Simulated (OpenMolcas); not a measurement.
**Ac²⁺: CASSCF terms and fine-structure levels**

Wanted: the level scheme of Ac²⁺ from active-space wave functions.

The numbers are computed with OpenMolcas 26.06 (state-averaged CASSCF, spin-orbit coupling by RASSI with atomic mean-field integrals), except any that are marked as measured or tabulated.

4 further runs of the same task are left out: 1 that didn't finish, 3 set aside as unsound or not needed.

## Step 1: The atom as given

* Species: Ac²⁺ (actinium, Z = 89, 87 electrons)
* Basis: ANO-RCC-VTZP [9s8p6d4f2g1h], 120 functions
* Scalar Hamiltonian: X2C, point nucleus
* Inactive shells: 1s 2s 2p 3s 3p 3d 4s 4p 4d 4f 5s 5p 5d 6s 6p
* Active space: 1 electron in 10 orbitals (6d 7d)
* Some configurations of this space: 6d
* Orbitals: optimised for each spin and parity, averaged over all roots

The outer shells:

6d
```
6d [↑ ][  ][  ][  ][  ]
```

The work runs as a chain of OpenMolcas steps in one folder; each step below is one input file. Labels, J, g values, rates, χT and fits are worked out afterwards by a script from the matrices that RASSI stores.

## Step 2: Basis and integrals

a.inp

```
&GATEWAY
Coord
1

Ac 0.0 0.0 0.0
Basis=ANO-RCC-VTZP
Group=XYZ
NoMove
AngMom=0.0 0.0 0.0
AMFI
RX2C
&SEWARD
```

On the command line:

```sh
$ OMP_NUM_THREADS=1 MOLCAS_MEM=2252 MOLCAS_PROJECT=a pymolcas a.inp > a.log
```

Standard output:

```text
Basis set label: AC.ANO-RCC...9S8P6D4F2G1H.

      Electronic valence basis set:
      ------------------
      Associated Effective Charge  89.000000 au
      Associated Actual Charge     89.000000 au
      Nuclear Model: Point charge

      Shell  nPrim  nBasis  Cartesian Spherical Contaminant
         s      27       9        X
         p      24       8        X
         d      18       6                 X
         f      14       4                 X
         g       6       2                 X
         h       3       1                 X
RX2C
                  Relativistic X2C integrals
                  Atomic mean-field integrals
```

## Step 3: Start orbitals from a smaller active space

a.inp

```
&RASSCF
FileOrb=start.orb
Symmetry=1
Spin=2
nActEl=1 0 0
Inactive=21 22
Ras2=5 0
CIRoot=5 5 1
SDav=5
CIMx=300
Iter=120 100
PrWF=0.3
OrbListing=Nothing
MaxOrb=0
Atom
>>> COPY $Project.JobIph JOBPRE
```

Its output is not shown; its orbitals start the next step.

## Step 4: The next step, first with a fault in its input

a.inp

```
&RASSCF
FileOrb=start.orb
Symmetry=1
Spin=2
nActEl=2 0 0
Inactive=21 22
Ras2=10 0
CIRoot=10 10 1
SDav=10
CIMx=300
Iter=58 100
PrWF=0.3
OrbListing=Nothing
MaxOrb=0
Atom
CIOnly
>>> COPY $Project.JobIph JOB001
```

The end of its output:

```text
--- RASSCF ---

 Nr of active orbitals     NAC=  10
 Spin degeneracy         ISPIN=   2
 There can be no such wave function.
 ************************************************
--- Stop Module: rasscf at  /rc=_RC_INPUT_ERROR_ ---
.####################.
.# User input error #.
.####################.
```

What is wrong: nActEl holds one electron too many for this ion, which clashes with the multiplicity. The mended input follows.

## Step 5: Reference wave functions, doublets of even parity, 5 roots

a.inp

```
&RASSCF
FileOrb=start.orb
Symmetry=1
Spin=2
nActEl=1 0 0
Inactive=21 22
Ras2=10 0
CIRoot=5 5 1
SDav=10
CIMx=300
Iter=120 100
PrWF=0.3
OrbListing=Nothing
MaxOrb=0
Atom
>>> COPY $Project.JobIph JOB001
```

Standard output:

```text
Wave function specifications:
      -----------------------------

      Number of closed shell electrons          86
      Number of electrons in active shells       1
      Max number of holes in RAS1 space          0
      Max nr of electrons in RAS3 space          0
      Number of inactive orbitals               43
      Number of active orbitals                 10
      Number of secondary orbitals              67
      Spin quantum number                      0.5
      State symmetry                             1
Orbital specifications:
      -----------------------

      Symmetry species                           1   2
                                                ag  au
      Frozen orbitals                            0   0
      Inactive orbitals                         21  22
      Active orbitals                           10   0
      RAS1 orbitals                              0   0
      RAS2 orbitals                             10   0
      RAS3 orbitals                              0   0
      Secondary orbitals                        26  41
      Deleted orbitals                           0   0
      Number of basis functions                 57  63
      Number of CSFs                            10
      Number of root(s) required                 5
      Iter CI   SX   CI       RASSCF       Energy    max ROT     max BLB   max BLB  Level Ln srch  Step   QN
          iter iter root      energy       change     param      element    value   shift minimum  type update
 Nr of preliminary CI iterations:   1
 ###############################################################################
 ###############################################################################
 ###                                                                         ###
 ###                                                                         ###
 ###    WARNING: Problems in orbital optimization.                           ###
 ###                                                                         ###
 ###                                                                         ###
 ###############################################################################
 ###############################################################################
  Warning: In symmetry  1, orbital p=  27 has diagonal density matrix element D(p,p) close to zero. D(p,p)=  6.081462E-15
  Warning: In symmetry  1, orbital p=  28 has diagonal density matrix element D(p,p) close to zero. D(p,p)=  6.081036E-15
        ...
  Warning: In symmetry  1, orbital p=  29 has diagonal density matrix element D(p,p) close to zero. D(p,p)=  5.298367E-16
  Warning: In symmetry  1, orbital p=  30 has diagonal density matrix element D(p,p) close to zero. D(p,p)=  5.297898E-16
  Warning: In symmetry  1, orbital p=  31 has diagonal density matrix element D(p,p) close to zero. D(p,p)=  5.299447E-16
        4   1    1    0  -713.08651447   -2.55E-11   0.00E+00   22  29 2 -1.97E-08   0.50   0.00    SX    NO
      Convergence after  4 iterations
        5   1    1    0  -713.08651447    2.91E-11   0.00E+00   22  29 2 -1.97E-08   0.50   0.00    SX    NO
      Natural orbitals and occupation numbers for root  1
      sym 1:  -0.000000   0.000000   1.000000   0.000000   0.000000   0.000000   0.000000   0.000000   0.000000   0.000000
      Natural orbitals and occupation numbers for root  2
      sym 1:   1.000000  -0.000000  -0.000000   0.000000   0.000000   0.000000   0.000000   0.000000   0.000000   0.000000
      Natural orbitals and occupation numbers for root  3
      sym 1:   0.000000   1.000000  -0.000000   0.000000  -0.000000   0.000000   0.000000   0.000000   0.000000   0.000000
::    RASSCF root number  1 Total energy: -25713.08651447
::    RASSCF root number  2 Total energy: -25713.08651447
::    RASSCF root number  3 Total energy: -25713.08651447
::    RASSCF root number  4 Total energy: -25713.08651447
::    RASSCF root number  5 Total energy: -25713.08651447
```

The warning on the orbital optimisation comes with active orbitals that are nearly full or empty in all roots, whose rotations are then almost redundant.

## Step 6: State interaction with spin-orbit coupling

a.inp

```
&RASSI
NrOfJobIphs=1 5
1 2 3 4 5
IphNames
JOB001
EJob
SpinOrbit
DIPRint=1.0
SOCoupling=1000.0
Subsets=2
MEES
Property=10
'ANGMOM' 1 'ANGMOM' 2 'ANGMOM' 3 'MLTPL  1' 1 'MLTPL  1' 2 'MLTPL  1' 3
'AMFI' 1 'AMFI' 2 'AMFI' 3 'MLTPL  2' 6
SOProperty=3
'ANGMOM' 1 'ANGMOM' 2 'ANGMOM' 3
```

Standard output:

```text
SPIN-FREE ENERGIES:
  (Shifted by EMIN (a.u.) =     -25713.0865144680)

 SF State       Relative EMIN(au)   Rel lowest level(eV)    D:o, cm**(-1)      L_eff

     1             0.0000000000        0.0000000000              0.0000         2.0
     2             0.0000000000        0.0000000000              0.0000         2.0
     3             0.0000000000        0.0000000000              0.0000         2.0
     4             0.0000000000        0.0000000000              0.0000         2.0
     5             0.0000000000        0.0000000000              0.0000         2.0
     Dipole printing threshold changed to   1.00000000E+00
Eigenvalues of complex Hamiltonian:
   -----------------------------------
  (Shifted by EMIN (a.u.) =     -25713.0865144680)

 SO State       Relative EMIN(au)   Rel lowest level(eV)    D:o, cm**(-1)     J-value

     1            -0.0096941756        0.0000000000              0.0000         1.3
     2            -0.0096941756        0.0000000000              0.0000         1.0
     3            -0.0096941756        0.0000000000              0.0000         1.0
     4            -0.0096941756        0.0000000000              0.0000         1.3
     5             0.0064627837        0.4396532591           3546.0427         2.3
     6             0.0064627837        0.4396532591           3546.0427         2.0
     7             0.0064627837        0.4396532591           3546.0427         2.3
     8             0.0064627837        0.4396532591           3546.0427         1.5
     9             0.0064627837        0.4396532591           3546.0427         1.3
    10             0.0064627837        0.4396532591           3546.0427         2.2
Weights of the five most important spin-orbit-free states for each spin-orbit state.

 SO State  Total energy (au)           Spin-free states, spin, and weights
 -------------------------------------------------------------------------------------------------------
    1        -0.009694       3 0.5  0.3902    5 0.5  0.2935    1 0.5  0.1805    4 0.5  0.0774    2 0.5  0.0584
    2        -0.009694       2 0.5  0.3583    4 0.5  0.3159    1 0.5  0.1792    5 0.5  0.1131    3 0.5  0.0335
    3        -0.009694       4 0.5  0.2930    1 0.5  0.2639    2 0.5  0.2574    3 0.5  0.1276    5 0.5  0.0581
    4        -0.009694       5 0.5  0.3353    3 0.5  0.2487    1 0.5  0.1764    2 0.5  0.1259    4 0.5  0.1136
    5         0.006463       5 0.5  0.5799    2 0.5  0.1767    3 0.5  0.1711    1 0.5  0.0676    4 0.5  0.0047
    6         0.006463       1 0.5  0.3791    3 0.5  0.3157    2 0.5  0.2856    4 0.5  0.0116    5 0.5  0.0080
    7         0.006463       5 0.5  0.5511    3 0.5  0.2530    2 0.5  0.1251    1 0.5  0.0373    4 0.5  0.0336
    8         0.006463       4 0.5  0.5695    1 0.5  0.1856    2 0.5  0.1692    3 0.5  0.0634    5 0.5  0.0123
    9         0.006463       4 0.5  0.5755    2 0.5  0.2540    1 0.5  0.0819    3 0.5  0.0549    5 0.5  0.0337
   10         0.006463       1 0.5  0.4485    3 0.5  0.3419    2 0.5  0.1895    5 0.5  0.0149    4 0.5  0.0052
 -------------------------------------------------------------------------------------------------------
```

These steps took 9.8 s in all on 1 thread, shared host.

The roots that group into whole terms:

```tsv
configuration	term	E (eV)
6d	2D	0.0000
```

Levels with spin-orbit coupling, from the RASSI matrices grouped by J:

```
Configuration  Term    J  E (eV)      g  Leading %
           6d    2D  3/2  0.0000  0.800        100
           6d    2D  5/2  0.4397  1.200        100
```

Transitions at CASSCF energies (vacuum wavelengths; branching counts decays inside the model space alone):

```tsv
upper	lower	type	λ (nm)	A (s-1)	branching %
6d 2D 5/2	6d 2D 3/2	M1	2820	4.83e-01	99.9
6d 2D 5/2	6d 2D 3/2	E2	2820	4.08e-04	0.1
```

## Step 7: Summary of results

| quantity | value |
| --- | --- |
| method | CASSCF |
| lowest level | 6d 2D 3/2, 100 % of that term, g = 0.800 |
| ground level listed by NIST | 2S1/2 |
| first excited level | 6d 2D 5/2 at 0.4397 eV |
| spin-orbit lowering of the lowest level | 0.2638 eV |
| strongest of the lines computed, by gA (one parity, so forbidden lines), at CASSCF energies | 6d 2D 5/2 → 6d 2D 3/2, 2820 nm, A = 4.83e-01 s⁻¹ |

The multiplet 2D is regular. Only the configurations of the active space and the roots asked for are present. The ground level that NIST lists is not among them. Not all states of the active space went into the spin-orbit step. The levels of the extra active shells were not computed. The free ion's ground configuration, as NIST lists it, lies outside this active space, so the lowest level here need not be the ground level. Only valence configurations of the active space appear, up to the ionisation limit; * or ° marks odd parity.
